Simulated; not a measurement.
**WS2: a S vacancy**

What does a S vacancy do to the electrons of WS2 (P-6m2 host)? The defect is relaxed in a supercell and its densities are compared with the perfect crystal's.

Method: DFT PBE, scalar-relativistic, plane waves, PAW.

## (1) The system as given

Symmetry: P-6m2, No. 187, hexagonal system. The conventional cell has a = 3.184 Å, b = 3.184 Å, c = 16.951 Å, α = 90.00°, β = 90.00°, γ = 120.00°. W (site symmetry -6m2) is surrounded by 6 S at 2.41 Å. S (site symmetry 3m) has 3 W at 2.41 Å in its first shell of neighbours.

Coordinates:

```
CELL_PARAMETERS angstrom
6.36703 11.02802 0.00000
12.73407 0.00000 0.00000
1.59176 2.75701 -16.95058
ATOMIC_POSITIONS crystal
W 0.66667 0.41667 0.00000
W 0.91667 0.41667 0.00000
W 0.91667 0.16667 0.00000
W 0.16667 0.91667 0.00000
W 0.41667 0.91667 0.00000
W 0.66667 0.91667 0.00000
W 0.91667 0.91667 0.00000
W 0.41667 0.66667 0.00000
W 0.66667 0.66667 0.00000
W 0.91667 0.66667 0.00000
W 0.16667 0.41667 0.00000
W 0.41667 0.41667 0.00000
W 0.16667 0.16667 0.00000
W 0.41667 0.16667 0.00000
W 0.66667 0.16667 0.00000
W 0.16667 0.66667 0.00000
S 0.81033 0.58333 0.09200
S 0.06033 0.58333 0.09200
S 0.06033 0.33333 0.09200
S 0.31033 0.08333 0.09200
S 0.56033 0.08333 0.09200
S 0.81033 0.08333 0.09200
S 0.06033 0.08333 0.09200
S 0.56033 0.83333 0.09200
S 0.81033 0.83333 0.09200
S 0.06033 0.83333 0.09200
S 0.31033 0.58333 0.09200
S 0.56033 0.58333 0.09200
S 0.31033 0.33333 0.09200
S 0.56033 0.33333 0.09200
S 0.81033 0.33333 0.09200
S 0.31033 0.83333 0.09200
S 0.60633 0.58333 0.90800
S 0.85633 0.58333 0.90800
S 0.85633 0.33333 0.90800
S 0.10633 0.08333 0.90800
S 0.35633 0.08333 0.90800
S 0.60633 0.08333 0.90800
S 0.85633 0.08333 0.90800
S 0.35633 0.83333 0.90800
S 0.60633 0.83333 0.90800
S 0.85633 0.83333 0.90800
S 0.10633 0.58333 0.90800
S 0.35633 0.58333 0.90800
S 0.10633 0.33333 0.90800
S 0.35633 0.33333 0.90800
S 0.60633 0.33333 0.90800
S 0.10633 0.83333 0.90800
```

The runs take a perfect supercell of 48 atoms; the defect goes to fractional position (0.810, 0.583, 0.092).

## (2) The perfect supercell

Input file input.yaml:

```yaml
crystal:
  lattice:
    - [6.367032, 11.028024, 0.0]
    - [12.734065, 0.0, 0.0]
    - [1.591758, 2.757006, -16.950578]
  atoms:
    - { symbol: W, position: [0.666667, 0.416666, 0.0] }
    - { symbol: W, position: [0.916667, 0.416666, 0.0] }
    - { symbol: W, position: [0.916667, 0.166666, 0.0] }
    - { symbol: W, position: [0.166667, 0.916666, 0.0] }
    - { symbol: W, position: [0.416667, 0.916666, 0.0] }
    - { symbol: W, position: [0.666667, 0.916666, 0.0] }
    - { symbol: W, position: [0.916667, 0.916666, 0.0] }
    - { symbol: W, position: [0.416667, 0.666666, 0.0] }
    - { symbol: W, position: [0.666667, 0.666666, 0.0] }
    - { symbol: W, position: [0.916667, 0.666666, 0.0] }
    - { symbol: W, position: [0.166667, 0.416666, 0.0] }
    - { symbol: W, position: [0.416667, 0.416666, 0.0] }
    - { symbol: W, position: [0.166667, 0.166666, 0.0] }
    - { symbol: W, position: [0.416667, 0.166666, 0.0] }
    - { symbol: W, position: [0.666667, 0.166666, 0.0] }
    - { symbol: W, position: [0.166667, 0.666666, 0.0] }
    - { symbol: S, position: [0.810333, 0.583334, 0.092] }
    - { symbol: S, position: [0.060333, 0.583334, 0.092] }
    - { symbol: S, position: [0.060333, 0.333334, 0.092] }
    - { symbol: S, position: [0.310333, 0.083334, 0.092] }
    - { symbol: S, position: [0.560333, 0.083334, 0.092] }
    - { symbol: S, position: [0.810333, 0.083334, 0.092] }
    - { symbol: S, position: [0.060333, 0.083334, 0.092] }
    - { symbol: S, position: [0.560333, 0.833334, 0.092] }
    - { symbol: S, position: [0.810333, 0.833334, 0.092] }
    - { symbol: S, position: [0.060333, 0.833334, 0.092] }
    - { symbol: S, position: [0.310333, 0.583334, 0.092] }
    - { symbol: S, position: [0.560333, 0.583334, 0.092] }
    - { symbol: S, position: [0.310333, 0.333334, 0.092] }
    - { symbol: S, position: [0.560333, 0.333334, 0.092] }
    - { symbol: S, position: [0.810333, 0.333334, 0.092] }
    - { symbol: S, position: [0.310333, 0.833334, 0.092] }
    - { symbol: S, position: [0.606333, 0.583334, 0.908] }
    - { symbol: S, position: [0.856333, 0.583334, 0.908] }
    - { symbol: S, position: [0.856333, 0.333334, 0.908] }
    - { symbol: S, position: [0.106333, 0.083334, 0.908] }
    - { symbol: S, position: [0.356333, 0.083334, 0.908] }
    - { symbol: S, position: [0.606333, 0.083334, 0.908] }
    - { symbol: S, position: [0.856333, 0.083334, 0.908] }
    - { symbol: S, position: [0.356333, 0.833334, 0.908] }
    - { symbol: S, position: [0.606333, 0.833334, 0.908] }
    - { symbol: S, position: [0.856333, 0.833334, 0.908] }
    - { symbol: S, position: [0.106333, 0.583334, 0.908] }
    - { symbol: S, position: [0.356333, 0.583334, 0.908] }
    - { symbol: S, position: [0.106333, 0.333334, 0.908] }
    - { symbol: S, position: [0.356333, 0.333334, 0.908] }
    - { symbol: S, position: [0.606333, 0.333334, 0.908] }
    - { symbol: S, position: [0.106333, 0.833334, 0.908] }
basis:
  ecutwfc: 420
  fft_grid_basis: typed
kpoints:
  mp_grid: { grid: [1, 1, 1] }
hamiltonian:
  xc: pbe
  pseudopotentials: { kind: paw }
scf:
  occupations: { method: gaussian, width: 0.05 }
output:
  forces: true
  stress: false
  eigenvalues: true
  bader: false
  write_density: true
  volumetric_format: npy
```

Command:

```console
$ dft run input.yaml --threads 4 --pin off --max-ram 10240MiB --backend cpu --events-out ev --progress --plain --runs-dir out
```

Log (excerpt; [...] marks lines left out):

```text
Warning: RAYON_NUM_THREADS=4 ignored (pool sized by the plan → 4); use --threads N
[...]
Pseudopotentials: kind: paw
Pseudopotential: W, paw, valence charge 14, recommended cutoff 420 eV (normal), W.paw
Pseudopotential: S, paw, valence charge 6, recommended cutoff 420 eV (normal), S.paw
Functional definition: PBE
[...]
Crystal: 48 atoms, lattice volume = 2380.396 Å³
Basis set: ecut = 420 eV, 46563 PW (Γ), exchange–correlation on 180×180×240 points (8 copies of the dense FFT grid, shifted against one another)
Bands: 256, of which v1, the nominal top of the filled ones, is band 208 counted from 1 (207 counted from 0)
Symmetry: 32 space group operations
Space group: P-6m2 (ITA 187), of the structure as read, at distance tolerance 1.3e-4 Å
[...]
SCF iter   8: F=-195063.815125 eV  HF=-195063.815125 eV  |F-HF|=6.69e-10  |Δ(HF+E_count)|=   2.55e-8  Δρ=2.21e-7  dr2=5.31e-10  ethr=2.40e-11  ⟨swp⟩=14.0  Hψ=1207  notcnv=0
[...]
SCF converged after 8 iterations
Free energy (F): -195063.815125 eV
[...]
E sigma→0 (E₀):  -195063.815125 eV
Fermi energy:    1.482274 eV
[...]
--- Forces (eV/Å), atoms counted from 1 ---
  atom   1  W      0.00027877    -0.00016095     0.00000000
  atom   2  W      0.00027877    -0.00016095     0.00000000
  atom   3  W      0.00027877    -0.00016095     0.00000000
  atom   4  W      0.00027877    -0.00016095     0.00000000
  atom   5  W      0.00027877    -0.00016095     0.00000000
  atom   6  W      0.00027877    -0.00016095     0.00000000
  atom   7  W      0.00027877    -0.00016095     0.00000000
  atom   8  W      0.00027877    -0.00016095     0.00000000
[...]
--- Band table (eV) ---
[...]
```

Wall time 6.2 s (4 threads of Intel Xeon 6975P-C (Granite Rapids), shared host); peak memory 2.2 GiB.

## (3) Relaxing the defect cell

Atoms within 3.2 Å of the site are nudged at random by about 0.03 Å, and the nearest get small starting moments, so that symmetry and spin can break.

input.yaml, as its differences from that of step 2:

```diff
@@ -7,3 +7,3 @@
     - { symbol: W, position: [0.666667, 0.416666, 0.0] }
-    - { symbol: W, position: [0.916667, 0.416666, 0.0] }
+    - { symbol: W, position: [0.9145840708, 0.4157768374, 0.001501863], spin: 0.5 }
     - { symbol: W, position: [0.916667, 0.166666, 0.0] }
@@ -14,4 +14,4 @@
     - { symbol: W, position: [0.416667, 0.666666, 0.0] }
-    - { symbol: W, position: [0.666667, 0.666666, 0.0] }
-    - { symbol: W, position: [0.916667, 0.666666, 0.0] }
+    - { symbol: W, position: [0.670276682, 0.6631954105, -0.0024450972], spin: 0.5 }
+    - { symbol: W, position: [0.9184258054, 0.6700972939, -0.0027315884], spin: 0.5 }
     - { symbol: W, position: [0.166667, 0.416666, 0.0] }
@@ -22,5 +22,4 @@
     - { symbol: W, position: [0.166667, 0.666666, 0.0] }
-    - { symbol: S, position: [0.810333, 0.583334, 0.092] }
-    - { symbol: S, position: [0.060333, 0.583334, 0.092] }
-    - { symbol: S, position: [0.060333, 0.333334, 0.092] }
+    - { symbol: S, position: [0.0593736984, 0.5836462081, 0.092289125], spin: 0.5 }
+    - { symbol: S, position: [0.0622038224, 0.3301253298, 0.0908447023], spin: 0.5 }
     - { symbol: S, position: [0.310333, 0.083334, 0.092] }
@@ -29,13 +28,13 @@
     - { symbol: S, position: [0.060333, 0.083334, 0.092] }
-    - { symbol: S, position: [0.560333, 0.833334, 0.092] }
-    - { symbol: S, position: [0.810333, 0.833334, 0.092] }
+    - { symbol: S, position: [0.558988366, 0.8329263625, 0.0953852237], spin: 0.5 }
+    - { symbol: S, position: [0.8166712623, 0.8289054666, 0.0931018271], spin: 0.5 }
     - { symbol: S, position: [0.060333, 0.833334, 0.092] }
     - { symbol: S, position: [0.310333, 0.583334, 0.092] }
-    - { symbol: S, position: [0.560333, 0.583334, 0.092] }
+    - { symbol: S, position: [0.5614792256, 0.5807559161, 0.0931050802], spin: 0.5 }
     - { symbol: S, position: [0.310333, 0.333334, 0.092] }
     - { symbol: S, position: [0.560333, 0.333334, 0.092] }
-    - { symbol: S, position: [0.810333, 0.333334, 0.092] }
+    - { symbol: S, position: [0.8040092758, 0.3374524024, 0.0920636903], spin: 0.5 }
     - { symbol: S, position: [0.310333, 0.833334, 0.092] }
     - { symbol: S, position: [0.606333, 0.583334, 0.908] }
-    - { symbol: S, position: [0.856333, 0.583334, 0.908] }
+    - { symbol: S, position: [0.8528799889, 0.5857583878, 0.908481694], spin: 0.5 }
     - { symbol: S, position: [0.856333, 0.333334, 0.908] }
@@ -54,2 +53,4 @@
     - { symbol: S, position: [0.106333, 0.833334, 0.908] }
+magnetization:
+  spin_polarized: true
 basis:
@@ -67,5 +68,10 @@
   stress: false
-  eigenvalues: true
+  eigenvalues: false
   bader: false
-  write_density: true
+  write_density: false
   volumetric_format: npy
+  populations: true
+relax:
+  adjacent_minimum: "off"
+  max_steps: 30
+  f_tol: 0.05
```

Command:

```console
$ dft run input.yaml --threads 4 --pin off --max-ram 10240MiB --backend cpu --events-out ev --progress --plain --runs-dir out
```

Log:

```text
settings of this run that can trade accuracy for cost: output.eigenvalues: false. Do not mix this run's numbers with those of runs without the same settings; the input reference describes each key
Warning: RAYON_NUM_THREADS=4 ignored (pool sized by the plan → 4); use --threads N
Engine: dft, x86_64-unknown-linux-gnu
Pseudopotentials: kind: paw
Pseudopotential: W, paw, valence charge 14, recommended cutoff 420 eV (normal), W.paw
Pseudopotential: S, paw, valence charge 6, recommended cutoff 420 eV (normal), S.paw
Functional definition: PBE
  parameter kappa = 0.804
  parameter beta = 0.06672455060314922
  exchange = pbe_x(kappa = kappa, mu = beta*pi^2/3)
  correlation = pbe_c(beta = beta)
Crystal: 47 atoms, lattice volume = 2380.396 Å³
Basis set: ecut = 420 eV, 46563 PW (Γ), exchange–correlation on 180×180×240 points (8 copies of the dense FFT grid, shifted against one another)
Bands: 255, of which v1, the nominal top of the filled ones, is band 205 counted from 1 (204 counted from 0)
Symmetry: 1 space group operations
Space group: P1 (ITA 1), of the structure as read, at distance tolerance 1.3e-4 Å
Magnetic group: BNS 1.1 (UNI 1), of the structure as read, at distance tolerance 1.3e-4 Å
k-points: 1
Non-local potential: W, projectors of the file, l = 0: 3, l = 1: 2, l = 2: 2, l = 3: 1
Non-local potential: S, projectors of the file, l = 0: 2, l = 1: 2, l = 2: 2
PAW form: soft (Blöchl's): semilocal exchange-correlation on the pseudo side does not see the compensation charge
PAW one-centre angular grid: W, 590 points (default); XC on 64 Gauss nodes
PAW one-centre angular grid: S, 110 points (default); XC on 64 Gauss nodes
Initial density: superposition of atomic densities (neutral atoms: chi_scale 0, normalization atom)
Starting moments: Σ|m| = 5 μB on 10 of 47 sites
Initial wavefunctions: pseudopotential atomic-orbital guess
Functional: x = pbe(κ = 0.804, μ = 0.2195149727645171), c = pbe(β = 0.06672455060314922)
SCF iter   1: F=—  HF=-194159.581238 eV  |F-HF|=—  |Δ(HF+E_count)|=         —  Δρ=1.43e-2 (↑1.43e-2 ↓1.41e-2)  dr2=2.15e1  dr2_m=3.34e-1  M=0.000 μB ∫|m|=1.551 μB  β_m=0.30  ethr=3.10e-3  ⟨swp⟩=7.0  Hψ=2390  notcnv=0
Mixer restart at iter 1: flushing history
preconditioner: auto → Resta (q_TF=auto, 2.035 Å⁻¹)  ε∞=3.2  [insulator: Δε(μ)=0.838 eV  Ē_g=8.622 eV  σ=0.050 eV  W_gap=1.00  n_scr=330 (ndim 8)  ℏωp=12.8 eV  f_vac=0.602  D(μ)=0.00/eV (n_scr^D=0)  ε∞_Penn≈3.2  vacuum switching on, ρ_ref=5.4e-3 e/Å³]
spin=Collinear: Resta preconditioning applied to the charge; magnetization (m = ρ↑ − ρ↓) channel mixes plain (no charge-response kernel on spin).
SCF iter   2: F=—  HF=-194157.360264 eV  |F-HF|=—  |Δ(HF+E_count)|=    2.22e0  Δρ=9.14e-3 (↑8.93e-3 ↓9.14e-3)  dr2=7.76e0  dr2_m=1.81e-1  M=0.000 μB ∫|m|=1.240 μB  β_m=0.49  ethr=3.10e-3  ⟨swp⟩=3.0  Hψ=854  notcnv=0  defer=91
SCF iter   3: F=—  HF=-194158.130617 eV  |F-HF|=—  |Δ(HF+E_count)|=   7.70e-1  Δρ=3.55e-3 (↑3.29e-3 ↓3.55e-3)  dr2=1.16e0  dr2_m=2.78e-2  M=0.000 μB ∫|m|=0.628 μB  β_m=0.51  ethr=1.89e-3  ⟨swp⟩=3.0  Hψ=744  notcnv=0  defer=91
SCF iter   4: F=—  HF=-194158.387994 eV  |F-HF|=—  |Δ(HF+E_count)|=   2.57e-1  Δρ=1.41e-3 (↑1.41e-3 ↓1.39e-3)  dr2=2.91e-1  dr2_m=5.81e-3  M=0.000 μB ∫|m|=0.373 μB  β_m=0.54  ethr=2.83e-4  ⟨swp⟩=4.5  Hψ=789  notcnv=0  defer=90
SCF iter   5: F=—  HF=-194158.406358 eV  |F-HF|=—  |Δ(HF+E_count)|=         —  Δρ=7.41e-4 (↑6.57e-4 ↓7.41e-4)  dr2=1.05e-1  dr2_m=2.60e-3  M=0.000 μB ∫|m|=0.158 μB  β_m=0.54  ethr=7.09e-5  ⟨swp⟩=3.0  Hψ=805  notcnv=0  defer=90
SCF iter   6: F=—  HF=-194158.401857 eV  |F-HF|=—  |Δ(HF+E_count)|=   4.50e-3  Δρ=3.57e-4 (↑3.28e-4 ↓3.57e-4)  dr2=3.94e-2  dr2_m=4.38e-4  M=0.000 μB ∫|m|=0.089 μB  β_m=0.45  ethr=2.55e-5  ⟨swp⟩=3.0  Hψ=758  notcnv=0  defer=90
SCF iter   7: F=—  HF=-194158.398889 eV  |F-HF|=—  |Δ(HF+E_count)|=   2.97e-3  Δρ=1.71e-4 (↑1.71e-4 ↓1.69e-4)  dr2=1.64e-3  dr2_m=2.97e-4  M=0.000 μB ∫|m|=0.073 μB  β_m=0.65  ethr=9.60e-6  ⟨swp⟩=2.0  Hψ=720  notcnv=0  defer=90
[... 105 lines left out ...]
    - { symbol: S, position: [0.054044344313624204, 0.5830329659170053, 0.09158435523746127] }
    - { symbol: S, position: [0.05392561306051577, 0.3399384617171084, 0.09154932342764743] }
    - { symbol: S, position: [0.3099997180151859, 0.08338986966083886, 0.09383290049125134] }
    - { symbol: S, position: [0.5612880042428515, 0.08113149965957084, 0.09252649410685038] }
    - { symbol: S, position: [0.8096247444364945, 0.08336997106085386, 0.09382004807715799] }
    - { symbol: S, position: [0.05915188414661534, 0.08449212316809497, 0.09420194054073514] }
    - { symbol: S, position: [0.5670796011425858, 0.8267763520989124, 0.09161123890564604] }
    - { symbol: S, position: [0.8102561001610595, 0.8267743836307074, 0.09161300519098332] }
    - { symbol: S, position: [0.05915740443707371, 0.8325454663685918, 0.09421207126159042] }
    - { symbol: S, position: [0.3100605465115935, 0.5829577728916923, 0.09379888495726979] }
    - { symbol: S, position: [0.567141624912726, 0.5830719321663513, 0.09155413193963717] }
    - { symbol: S, position: [0.3080725479518268, 0.33431963513457463, 0.09251502902145055] }
    - { symbol: S, position: [0.5613125452753358, 0.33433065360392245, 0.09253731000497341] }
    - { symbol: S, position: [0.8102803561423099, 0.33998963465789045, 0.09153657349245232] }
    - { symbol: S, position: [0.31106446653467784, 0.8325766434760189, 0.09420833097788436] }
    - { symbol: S, position: [0.6064980470513694, 0.5851132422541727, 0.9065533537684418] }
    - { symbol: S, position: [0.8580043789768854, 0.5833100622050428, 0.9014432554415565] }
    - { symbol: S, position: [0.8586264048784287, 0.33293936851389827, 0.9065342983973803] }
    - { symbol: S, position: [0.10613408100105565, 0.08299927980598024, 0.9092773755180767] }
    - { symbol: S, position: [0.355688238926717, 0.08276791346639867, 0.9088775199601893] }
    - { symbol: S, position: [0.6063459109353895, 0.08324999131725164, 0.9080743860265719] }
    - { symbol: S, position: [0.8570013592184239, 0.08278579858121105, 0.9088693965014686] }
    - { symbol: S, position: [0.35582157348386206, 0.8333466425711646, 0.9092841523586015] }
    - { symbol: S, position: [0.6063694300244421, 0.8316765503592765, 0.906586844652718] }
    - { symbol: S, position: [0.8585503063647462, 0.8315912270916058, 0.9065937800237471] }
    - { symbol: S, position: [0.10509174795716963, 0.5850806108194482, 0.9065699104092053] }
    - { symbol: S, position: [0.355745964608403, 0.5840541354021387, 0.9088566642610393] }
    - { symbol: S, position: [0.10515865751309833, 0.3328868055366586, 0.9065364435517234] }
    - { symbol: S, position: [0.35636801054359807, 0.33321870417000066, 0.9080402691632627] }
    - { symbol: S, position: [0.6063577671200153, 0.3332064772318377, 0.9080193302412518] }
    - { symbol: S, position: [0.10612819781267921, 0.833312101291962, 0.9092719178358973] }
--- Löwdin populations: 47 sites ---
  site symbol       q [e]    m [muB]
     0      W     13.5313    -0.0000
     1      W     13.5558    -0.0000
     2      W     13.5308     0.0000
     3      W     13.5272    -0.0000
     4      W     13.5309     0.0000
     5      W     13.5313    -0.0000
     6      W     13.5308     0.0000
     7      W     13.5308     0.0000
     8      W     13.5558    -0.0000
     9      W     13.5559     0.0000
    10      W     13.5312    -0.0000
    11      W     13.5214    -0.0000
    12      W     13.5309     0.0000
    13      W     13.5213     0.0000
    14      W     13.5214    -0.0000
    15      W     13.5309     0.0000
    16      S      6.1237    -0.0000
    17      S      6.1236     0.0000
    18      S      6.1258    -0.0000
    19      S      6.1200     0.0000
    20      S      6.1257    -0.0000
    21      S      6.1163    -0.0000
    22      S      6.1237     0.0000
    23      S      6.1237     0.0000
    24      S      6.1162    -0.0000
    25      S      6.1257    -0.0000
    26      S      6.1235    -0.0000
    27      S      6.1199     0.0000
    28      S      6.1200     0.0000
    29      S      6.1236    -0.0000
    30      S      6.1163    -0.0000
    31      S      6.1071     0.0000
    32      S      6.0928    -0.0000
    33      S      6.1071     0.0000
    34      S      6.1119    -0.0000
    35      S      6.1165    -0.0000
    36      S      6.1255     0.0000
    37      S      6.1166    -0.0000
    38      S      6.1120    -0.0000
    39      S      6.1069     0.0000
    40      S      6.1070     0.0000
    41      S      6.1071     0.0000
    42      S      6.1167    -0.0000
    43      S      6.1072     0.0000
    44      S      6.1255     0.0000
    45      S      6.1255     0.0000
    46      S      6.1120    -0.0000
  spilling = 0.009360 (of n_electrons = 410.000000)
settings of this run that can trade accuracy for cost: output.eigenvalues: false. Do not mix this run's numbers with those of runs without the same settings; the input reference describes each key
```

It took 55 s on 4 threads of Intel Xeon 6975P-C (Granite Rapids), shared host; peak memory 3.6 GiB.

| step | energy from step 1 (eV) | largest force component (eV/Å) |
| --- | --- | --- |
| 1 | 0.000 | 1.709 |
| 2 | -0.332 | 0.975 |
| 3 | -0.484 | 0.127 |
| 4 | -0.488 | 0.009 |

(Continued in part 2 of 4.)
